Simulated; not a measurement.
# GaPNH (singlet): one geometry, many settings

What do other methods and options give for GaPNH (singlet) at this geometry, and how long do they take?

Program: an electronic-structure code, Gaussian basis. Level of theory: the settings change from run to run. These are calculated values, not measurements.

18 further runs of the same task are left out: 2 for a known fault of the program, 7 that didn't finish, 9 set aside as unsound or not needed.

### Step 1. The system

The geometry is a PBE0/def2-TZVP stationary point (not a proven minimum). No spin-orbit coupling is included. The filled d shell of Ga may be among the frozen orbitals whatever the setting's name suggests; the logs give the count.

4 atoms, charge 0, spin multiplicity 1.

Atoms are counted from 1 here; the program's logs count them from 0.

Bond lengths: Ga1–H4 1.712 Å, P2–N3 1.484 Å.

### Step 2. CISD/cc-pVDZ

Contents of in.yaml:

```yaml
crystal:
  periodic: [false, false, false]
  atoms:
    - {symbol: Ga, position_ang: [0.000013, -0.353433, 2.046784]}
    - {symbol: P, position_ang: [-0.000005, -0.514710, -0.817362]}
    - {symbol: N, position_ang: [0.000032, -0.153890, -2.256686]}
    - {symbol: H, position_ang: [-0.000039, 1.022032, 1.027264]}
basis:
  gaussian: {orbitals: cc-pVDZ, fitting: {mean_field: def2-universal-jkfit}}
correlation: {active_space: {ras: {orbitals: [7, 0, 37], electrons: 14, max_holes: 2, max_particles: 2}, fixed_orbitals: true}}
accuracy: high
```

Command:

```bash
> dft run in.yaml --threads 1 --pin off --events-out ev --progress --plain --max-ram 2393MiB
```

What it wrote:

```text
Functional definition: HF
  name "HF"
  cite "Fock, Z. Phys. 61, 126 (1930) doi:10.1007/BF01340294"
  parent pbe
  exchange = exact_x
  correlation = 0
489 factors; integrals over basis functions are off by at most 4.1e-1 eV
mean field evaluation 1: about -63096.4430 eV, gradient 3.6e1 eV
mean field evaluation 2: about -63095.1170 eV, gradient 4.6e1 eV
mean field evaluation 4: about -63100.3116 eV, gradient 1.1e0 eV
mean field evaluation 8: about -63100.3272 eV, gradient 4.1e-8 eV
mean field -63100.32721660 eV, -2318.8942542723 hartree, gradient 4.1e-8 eV, S^2 0.000000; 1 other end points of the search recorded, 0 dependent functions left out
reference -63100.32721660 eV, -2318.8942542723 hartree; 27, 27 occupied and 37, 37 virtual orbitals, 489 factors
state -63109.06033366 eV, -2319.2151904045 hartree
Total energy: -63109.06033366 eV, -2319.2151904045 hartree
```

Wall time 2.3 s (1 thread of Arm Neoverse V1, shared host).

From the report: 95,572 determinants.

### Step 3. HF/cc-pVDZ

Contents of in.yaml:

```yaml
crystal:
  periodic: [false, false, false]
  atoms:
    - {symbol: Ga, position_ang: [0.000013, -0.353433, 2.046784]}
    - {symbol: P, position_ang: [-0.000005, -0.514710, -0.817362]}
    - {symbol: N, position_ang: [0.000032, -0.153890, -2.256686]}
    - {symbol: H, position_ang: [-0.000039, 1.022032, 1.027264]}
basis:
  gaussian: {orbitals: cc-pVDZ, fitting: {mean_field: def2-universal-jkfit}, point_charges: [{charge: -1.00, position_ang: [3.672, -0.629, 0.680]}]}
magnetization: {spin_polarized: true, initial_magnetization: 0}
hamiltonian: {xc: hf}
output: {orbitals: {seedname: orbitals}}
```

The command is unchanged.

What it wrote:

```text
Functional definition: HF
  name "HF"
  cite "Fock, Z. Phys. 61, 126 (1930) doi:10.1007/BF01340294"
  parent pbe
  exchange = exact_x
  correlation = 0
489 factors; integrals over basis functions are off by at most 4.1e-1 eV
mean field evaluation 1: about -63096.4601 eV, gradient 2.8e1 eV
mean field evaluation 2: about -63094.7929 eV, gradient 3.5e1 eV
mean field evaluation 4: about -63100.9297 eV, gradient 8.0e-1 eV
mean field evaluation 8: about -63101.0422 eV, gradient 7.4e-1 eV
mean field evaluation 16: about -63101.1586 eV, gradient 4.7e-5 eV
mean field evaluation 32: about -63100.9490 eV, gradient 1.3e0 eV
mean field evaluation 64: about -63100.9255 eV, gradient 1.5e0 eV
mean field evaluation 96: about -63100.8492 eV, gradient 2.2e0 eV
mean field -63101.15859626 eV, -2318.9248069111 hartree, gradient 3.0e-5 eV, S^2 0.610710; 4 other end points of the search recorded, 0 dependent functions left out
reference -63101.15859626 eV, -2318.9248069111 hartree; 27, 27 occupied and 37, 37 virtual orbitals, 489 factors
Total energy: -63101.15859626 eV, -2318.9248069111 hartree
```

It took 5.5 s on 1 thread of Arm Neoverse V1, shared host.

From the report: ⟨S²⟩ of the determinant 0.611 (pure singlet: 0.00). The determinant is far from a pure spin state, so its energy mixes those of several spin states (harmless only where they are near-degenerate, as at dissociation).

### Step 4. CCSD(T) on RHF/cc-pVDZ

Contents of in.yaml:

```yaml
crystal:
  periodic: [false, false, false]
  atoms:
    - {symbol: Ga, position_ang: [0.000013, -0.353433, 2.046784]}
    - {symbol: P, position_ang: [-0.000005, -0.514710, -0.817362]}
    - {symbol: N, position_ang: [0.000032, -0.153890, -2.256686]}
    - {symbol: H, position_ang: [-0.000039, 1.022032, 1.027264]}
basis:
  gaussian: {orbitals: cc-pVDZ}
magnetization: {spin_polarized: false}
correlation: {method: ccsd_t, electrons: valence, diis_vectors: 12}
output: {forces: true}
```

Same command.

What it wrote, cut to the lines that bear on the results:

```text
Functional definition: HF
  name "HF"
  cite "Fock, Z. Phys. 61, 126 (1930) doi:10.1007/BF01340294"
  parent pbe
[...]
694 factors; integrals over basis functions are off by at most 1.0e-3 eV
[...]
mean field -63100.33054348 eV, -2318.8943765328 hartree, gradient 2.8e-6 eV, S^2 0.000000; 1 other end points of the search recorded, 0 dependent functions left out; unrestricted orbitals would lower it
[...]
15 core orbitals not correlated: weight in the atoms' cores, before any rotation towards them, 1.000 or more for the frozen orbitals, at most 0.000 for the correlated occupied ones
reference -63100.33054348 eV, -2318.8943765328 hartree; 12, 12 occupied and 37, 37 virtual orbitals, 694 factors
second order -9.94645393 eV of doubles, -0.00000000 eV of singles
cycle   1  -9.78178105 eV  change    1.6e-1 eV  update   1.4e-1
[...]
cycle  14  -10.51101187 eV  change    6.2e-7 eV  update   1.4e-6
perturbative correction -0.54151579 eV, -0.0199003382 hartree
[...]
Total energy: -63111.38307115 eV, -2319.3005494328 hartree
Atom 0 at     0.000013    -0.353433     2.046784 Å, force    -0.000006     0.201750     0.135815 eV/Å
Atom 1 at    -0.000005    -0.514710    -0.817362 Å, force    -0.000064    -0.936539     2.157727 eV/Å
Atom 2 at     0.000032    -0.153890    -2.256686 Å, force     0.000068     0.691730    -2.690929 eV/Å
Atom 3 at    -0.000039     1.022032     1.027264 Å, force     0.000003     0.043059     0.397388 eV/Å
Dipole moment:    -0.000011    -0.137224     0.591632 e Å
```

Run time: 8 s. Hardware: 1 thread of Arm Neoverse V1, shared host.

From the report: correlation -11.0525 eV; T1 0.017; largest double amplitude 0.10.

### Step 5. BCCD(T) on RHF/def2-SVP

Edit in.yaml of step 4 so:

```diff
@@ -8,5 +8,4 @@
 basis:
-  gaussian: {orbitals: cc-pVDZ}
+  gaussian: {orbitals: def2-SVP}
 magnetization: {spin_polarized: false}
-correlation: {method: ccsd_t, electrons: valence, diis_vectors: 12}
-output: {forces: true}
+correlation: {method: bccd_t, electrons: valence}
```

The command is unchanged.

What it wrote, cut to the lines that bear on the results:

```text
Functional definition: HF
  name "HF"
  cite "Fock, Z. Phys. 61, 126 (1930) doi:10.1007/BF01340294"
  parent pbe
[...]
671 factors; integrals over basis functions are off by at most 1.3e-3 eV
[...]
mean field -63090.09404718 eV, -2318.5181922320 hartree, gradient 2.9e-6 eV, S^2 0.000000; 0 other end points of the search recorded, 0 dependent functions left out; unrestricted orbitals would lower it
15 core orbitals not correlated: weight in the atoms' cores, before any rotation towards them, 1.000 or more for the frozen orbitals, at most 0.000 for the correlated occupied ones
reference -63090.09404718 eV, -2318.5181922320 hartree; 12, 12 occupied and 42, 42 virtual orbitals, 671 factors
second order -13.41053185 eV of doubles, -0.00000000 eV of singles
cycle   1  -12.64285665 eV  change    7.7e-1 eV  update   1.5e-1
[...]
cycle  13  -13.49052352 eV  change    8.8e-6 eV  update   6.1e-6
perturbative correction -0.74528105 eV, -0.0273885734 hartree
Total energy: -63104.32985175 eV, -2319.0413484007 hartree
```

Run time: 3.7 s. Hardware: 1 thread of Arm Neoverse V1, shared host.

From the report: correlation -14.2358 eV; largest double amplitude 0.10.

### Step 6. CCSD(T) on RHF/STO-3G

Edit in.yaml of step 5 so:

```diff
@@ -8,4 +8,4 @@
 basis:
-  gaussian: {orbitals: def2-SVP}
+  gaussian: {orbitals: STO-3G}
 magnetization: {spin_polarized: false}
-correlation: {method: bccd_t, electrons: valence}
+correlation: {method: ccsd_t, electrons: valence}
```

The command is unchanged.

What it wrote, cut to the lines that bear on the results:

```text
Functional definition: HF
  name "HF"
  cite "Fock, Z. Phys. 61, 126 (1930) doi:10.1007/BF01340294"
  parent pbe
[...]
353 factors; integrals over basis functions are off by at most 5.9e-5 eV
[...]
mean field -62366.78237011 eV, -2291.9369783780 hartree, gradient 7.4e-6 eV, S^2 0.000000; 15 other end points of the search recorded, 0 dependent functions left out; unrestricted orbitals would lower it
determinant -62366.78237011 eV, -2291.9369783780 hartree, with singles and doubles -62370.58436078 eV, -2292.0766989580 hartree
determinant -62366.07789917 eV, -2291.9110895484 hartree, with singles and doubles -62371.97385328 eV, -2292.1277618656 hartree
[...]
unrestricted determinant -62371.95502595 eV, -2292.1270699740 hartree, S^2 1.9645
15 core orbitals not correlated: weight in the atoms' cores, before any rotation towards them, 1.000 or more for the frozen orbitals, at most 0.000 for the correlated occupied ones
reference -62366.07789917 eV, -2291.9110895484 hartree; 12, 12 occupied and 6, 6 virtual orbitals, 353 factors
second order -5.84515482 eV of doubles, -0.00000000 eV of singles
cycle   1  -5.91621348 eV  change   -2.0e-2 eV  update   3.4e-2
[...]
cycle 206  -5.98054735 eV  change    1.1e-6 eV  update   2.7e-5
perturbative correction -0.10825235 eV, -0.0039782003 hartree
WARN: the results are in doubt because among natural orbitals full CI differs from the method by -0.080 eV
Total energy: -62372.16669886 eV, -2292.1348488101 hartree
In doubt: among natural orbitals full CI differs from the method by -0.080 eV
```

Run time: 8.5 s. Hardware: 1 thread of Arm Neoverse V1, shared host.

From the report: correlation -6.0888 eV; T1 0.022; largest double amplitude 0.16. Mind the lines of doubt at the end of the log.

### Step 7. CCSD on RHF/cc-pVDZ

Edit in.yaml of step 6 so:

```diff
@@ -8,4 +8,5 @@
 basis:
-  gaussian: {orbitals: STO-3G}
+  gaussian: {orbitals: cc-pVDZ}
 magnetization: {spin_polarized: false}
-correlation: {method: ccsd_t, electrons: valence}
+correlation: {method: ccsd, electrons: all, diis_vectors: 12}
+output: {forces: true}
```

The command is unchanged.

What it wrote, cut to the lines that bear on the results:

```text
Functional definition: HF
  name "HF"
  cite "Fock, Z. Phys. 61, 126 (1930) doi:10.1007/BF01340294"
  parent pbe
[...]
694 factors; integrals over basis functions are off by at most 1.0e-3 eV
[...]
mean field -63100.33054348 eV, -2318.8943765328 hartree, gradient 2.8e-6 eV, S^2 0.000000; 1 other end points of the search recorded, 0 dependent functions left out; unrestricted orbitals would lower it
[...]
reference -63100.33054348 eV, -2318.8943765328 hartree; 27, 27 occupied and 37, 37 virtual orbitals, 694 factors
second order -10.41324898 eV of doubles, -0.00000000 eV of singles
cycle   1  -10.18942665 eV  change    2.2e-1 eV  update   1.4e-1
[...]
cycle  14  -10.93128316 eV  change    2.1e-7 eV  update   1.4e-6
[...]
Total energy: -63111.26182665 eV, -2319.2960937796 hartree
Atom 0 at     0.000013    -0.353433     2.046784 Å, force    -0.000007     0.240230     0.169498 eV/Å
Atom 1 at    -0.000005    -0.514710    -0.817362 Å, force    -0.000044    -0.754300     1.305932 eV/Å
Atom 2 at     0.000032    -0.153890    -2.256686 Å, force     0.000048     0.497409    -1.907334 eV/Å
Atom 3 at    -0.000039     1.022032     1.027264 Å, force     0.000004     0.016661     0.431904 eV/Å
Dipole moment:    -0.000011    -0.145357     0.623972 e Å
```

Wall time 22 s (1 thread of Arm Neoverse V1, shared host); peak memory 0.28 GiB.

From the report: correlation -10.9313 eV; T1 0.011; largest double amplitude 0.10.

### Step 8. CCSD on RHF/def2-SVPD

Edit in.yaml of step 7 so:

```diff
@@ -8,5 +8,7 @@
 basis:
-  gaussian: {orbitals: cc-pVDZ}
+  gaussian: {orbitals: def2-SVPD}
 magnetization: {spin_polarized: false}
-correlation: {method: ccsd, electrons: all, diis_vectors: 12}
+correlation: {method: ccsd, electrons: outside_noble_gas}
+accuracy: high
+scf: {omitted_lower_state_checks: [cluster_reference]}
 output: {forces: true}
```

Same command.

What it wrote, cut to the lines that bear on the results:

```text
Functional definition: HF
  name "HF"
  cite "Fock, Z. Phys. 61, 126 (1930) doi:10.1007/BF01340294"
  parent pbe
[...]
1681 factors; integrals over basis functions are off by at most 4.7e-9 eV
[...]
mean field -63090.30176241 eV, -2318.5258256259 hartree, gradient 9.8e-9 eV, S^2 0.000000; 0 other end points of the search recorded, 0 dependent functions left out; unrestricted orbitals would lower it
20 core orbitals not correlated: weight in the atoms' cores, before any rotation towards them, 0.999 or more for the frozen orbitals, at most 0.000 for the correlated occupied ones
reference -63090.30176241 eV, -2318.5258256259 hartree; 7, 7 occupied and 63, 63 virtual orbitals, 1681 factors
second order -9.92029431 eV of doubles, -0.00000000 eV of singles
cycle   1  -9.72648017 eV  change    1.9e-1 eV  update   1.4e-1
[...]
cycle  26  -10.43680109 eV  change    1.0e-9 eV  update   1.1e-9
[...]
Total energy: -63100.73856349 eV, -2318.9093709916 hartree
Atom 0 at     0.000013    -0.353433     2.046784 Å, force    -0.000000     0.127289     0.402135 eV/Å
Atom 1 at    -0.000005    -0.514710    -0.817362 Å, force    -0.000037    -0.599846     0.723029 eV/Å
Atom 2 at     0.000032    -0.153890    -2.256686 Å, force     0.000037     0.376160    -1.416086 eV/Å
Atom 3 at    -0.000039     1.022032     1.027264 Å, force    -0.000000     0.096398     0.290922 eV/Å
Dipole moment:    -0.000013    -0.146303     0.757866 e Å
Checks for a lower state left out: cluster_reference
```

It took 25 s on 1 thread of Arm Neoverse V1, shared host; peak memory 0.49 GiB.

From the report: correlation -10.4368 eV; T1 0.021; largest double amplitude 0.07.

### Step 9. MP2 on UHF/STO-3G

Contents of in.yaml:

```yaml
crystal:
  periodic: [false, false, false]
  atoms:
    - {symbol: Ga, position_ang: [0.000013, -0.353433, 2.046784]}
    - {symbol: P, position_ang: [-0.000005, -0.514710, -0.817362]}
    - {symbol: N, position_ang: [0.000032, -0.153890, -2.256686]}
    - {symbol: H, position_ang: [-0.000039, 1.022032, 1.027264]}
basis:
  gaussian: {orbitals: STO-3G}
magnetization: {spin_polarized: true, initial_magnetization: 0}
correlation: {method: mp2, electrons: outside_noble_gas}
output: {forces: true}
```

The command is unchanged.

What it wrote, cut to the lines that bear on the results:

```text
Functional definition: HF
  name "HF"
  cite "Fock, Z. Phys. 61, 126 (1930) doi:10.1007/BF01340294"
  parent pbe
[...]
353 factors; integrals over basis functions are off by at most 5.9e-5 eV
[...]
mean field -62371.95502595 eV, -2292.1270699740 hartree, gradient 2.4e-6 eV, S^2 1.964484; 13 other end points of the search recorded, 0 dependent functions left out
20 core orbitals not correlated, not the lowest: weight in the atoms' cores, before any rotation towards them, 0.005 or more for the frozen orbitals, at most 0.002 for the correlated occupied ones
reference -62371.95502595 eV, -2292.1270699740 hartree; 7, 7 occupied and 6, 6 virtual orbitals, 353 factors
second order -2.14254065 eV of doubles, -0.00000000 eV of singles
[...]
Total energy: -62374.09756660 eV, -2292.2058068908 hartree
Atom 0 at     0.000013    -0.353433     2.046784 Å, force    -0.000082     1.911877    -2.252621 eV/Å
Atom 1 at    -0.000005    -0.514710    -0.817362 Å, force     0.000025    -0.903919    -0.027587 eV/Å
Atom 2 at     0.000032    -0.153890    -2.256686 Å, force    -0.000001     0.098595    -0.129266 eV/Å
Atom 3 at    -0.000039     1.022032     1.027264 Å, force     0.000058    -1.106554     2.409474 eV/Å
Dipole moment:    -0.000017     0.052816    -0.064457 e Å
```

Run time: 4.5 s. Hardware: 1 thread of Arm Neoverse V1, shared host.

From the report: ⟨S²⟩ of the determinant 1.964 (pure singlet: 0.00). The determinant is far from a pure spin state, so its energy mixes those of several spin states (harmless only where they are near-degenerate, as at dissociation).

### Step 10. BCCD on RHF/cc-pVDZ

Edit in.yaml of step 9 so:

```diff
@@ -8,5 +8,5 @@
 basis:
-  gaussian: {orbitals: STO-3G}
-magnetization: {spin_polarized: true, initial_magnetization: 0}
-correlation: {method: mp2, electrons: outside_noble_gas}
+  gaussian: {orbitals: cc-pVDZ}
+magnetization: {spin_polarized: false}
+correlation: {method: bccd, electrons: outside_noble_gas}
 output: {forces: true}
```

Launched as before.

What it wrote, cut to the lines that bear on the results:

```text
Functional definition: HF
  name "HF"
  cite "Fock, Z. Phys. 61, 126 (1930) doi:10.1007/BF01340294"
  parent pbe
[...]
694 factors; integrals over basis functions are off by at most 1.0e-3 eV
[...]
mean field -63100.33054348 eV, -2318.8943765328 hartree, gradient 2.8e-6 eV, S^2 0.000000; 1 other end points of the search recorded, 0 dependent functions left out; unrestricted orbitals would lower it
[...]
20 core orbitals not correlated: weight in the atoms' cores, before any rotation towards them, 0.999 or more for the frozen orbitals, at most 0.000 for the correlated occupied ones
reference -63100.33054348 eV, -2318.8943765328 hartree; 7, 7 occupied and 37, 37 virtual orbitals, 694 factors
second order -9.46776260 eV of doubles, -0.00000000 eV of singles
cycle   1  -9.31649112 eV  change    1.5e-1 eV  update   1.4e-1
[...]
cycle  14  -9.97202194 eV  change    3.2e-7 eV  update   2.6e-6
[...]
Total energy: -63110.30256543 eV, -2319.2608415799 hartree
Atom 0 at     0.000013    -0.353433     2.046784 Å, force    -0.000004     0.160168     0.307904 eV/Å
Atom 1 at    -0.000005    -0.514710    -0.817362 Å, force    -0.000043    -0.736801     1.147508 eV/Å
Atom 2 at     0.000032    -0.153890    -2.256686 Å, force     0.000046     0.476101    -1.824831 eV/Å
Atom 3 at    -0.000039     1.022032     1.027264 Å, force     0.000001     0.100532     0.369420 eV/Å
Dipole moment:    -0.000012    -0.144553     0.626556 e Å
```

It took 4.5 s on 1 thread of Arm Neoverse V1, shared host.

From the report: correlation -9.9720 eV; largest double amplitude 0.09.

### Step 11. All runs side by side

 † marks a result that the program doubts.

| level | correlated | functions | energy (eV) | time |
| --- | --- | --- | --- | --- |
| CISD/cc-pVDZ | outside noble gas | 64 | -63109.0603 | 2.3 s |
| HF/cc-pVDZ (beside a point charge) |  | 64 | -63101.1586 | 5.5 s |
| CCSD(T) on RHF/cc-pVDZ | valence | 64 | -63111.3831 | 8 s |
| BCCD(T) on RHF/def2-SVP | valence | 69 | -63104.3299 | 3.7 s |
| CCSD(T) on RHF/STO-3G † | valence | 33 | -62372.1667 | 8.5 s |
| CCSD on RHF/cc-pVDZ | all | 64 | -63111.2618 | 22 s |
| CCSD on RHF/def2-SVPD | outside noble gas | 90 | -63100.7386 | 25 s |
| MP2 on UHF/STO-3G | outside noble gas | 33 | -62374.0976 | 4.5 s |
| BCCD on RHF/cc-pVDZ | outside noble gas | 64 | -63110.3026 | 4.5 s |

### Step 12. Outcome

| quantity | value |
| --- | --- |
| runs | 9 |
| quickest | CISD/cc-pVDZ, 2.3 s |
| slowest | CCSD on RHF/def2-SVPD, 25 s |

**Reading.** Total energies in different bases, with other cores or another treatment of relativity can't be set against each other. CCSD on RHF/def2-SVPD took 11 times as long as CISD/cc-pVDZ; the jobs differ in more than the method.
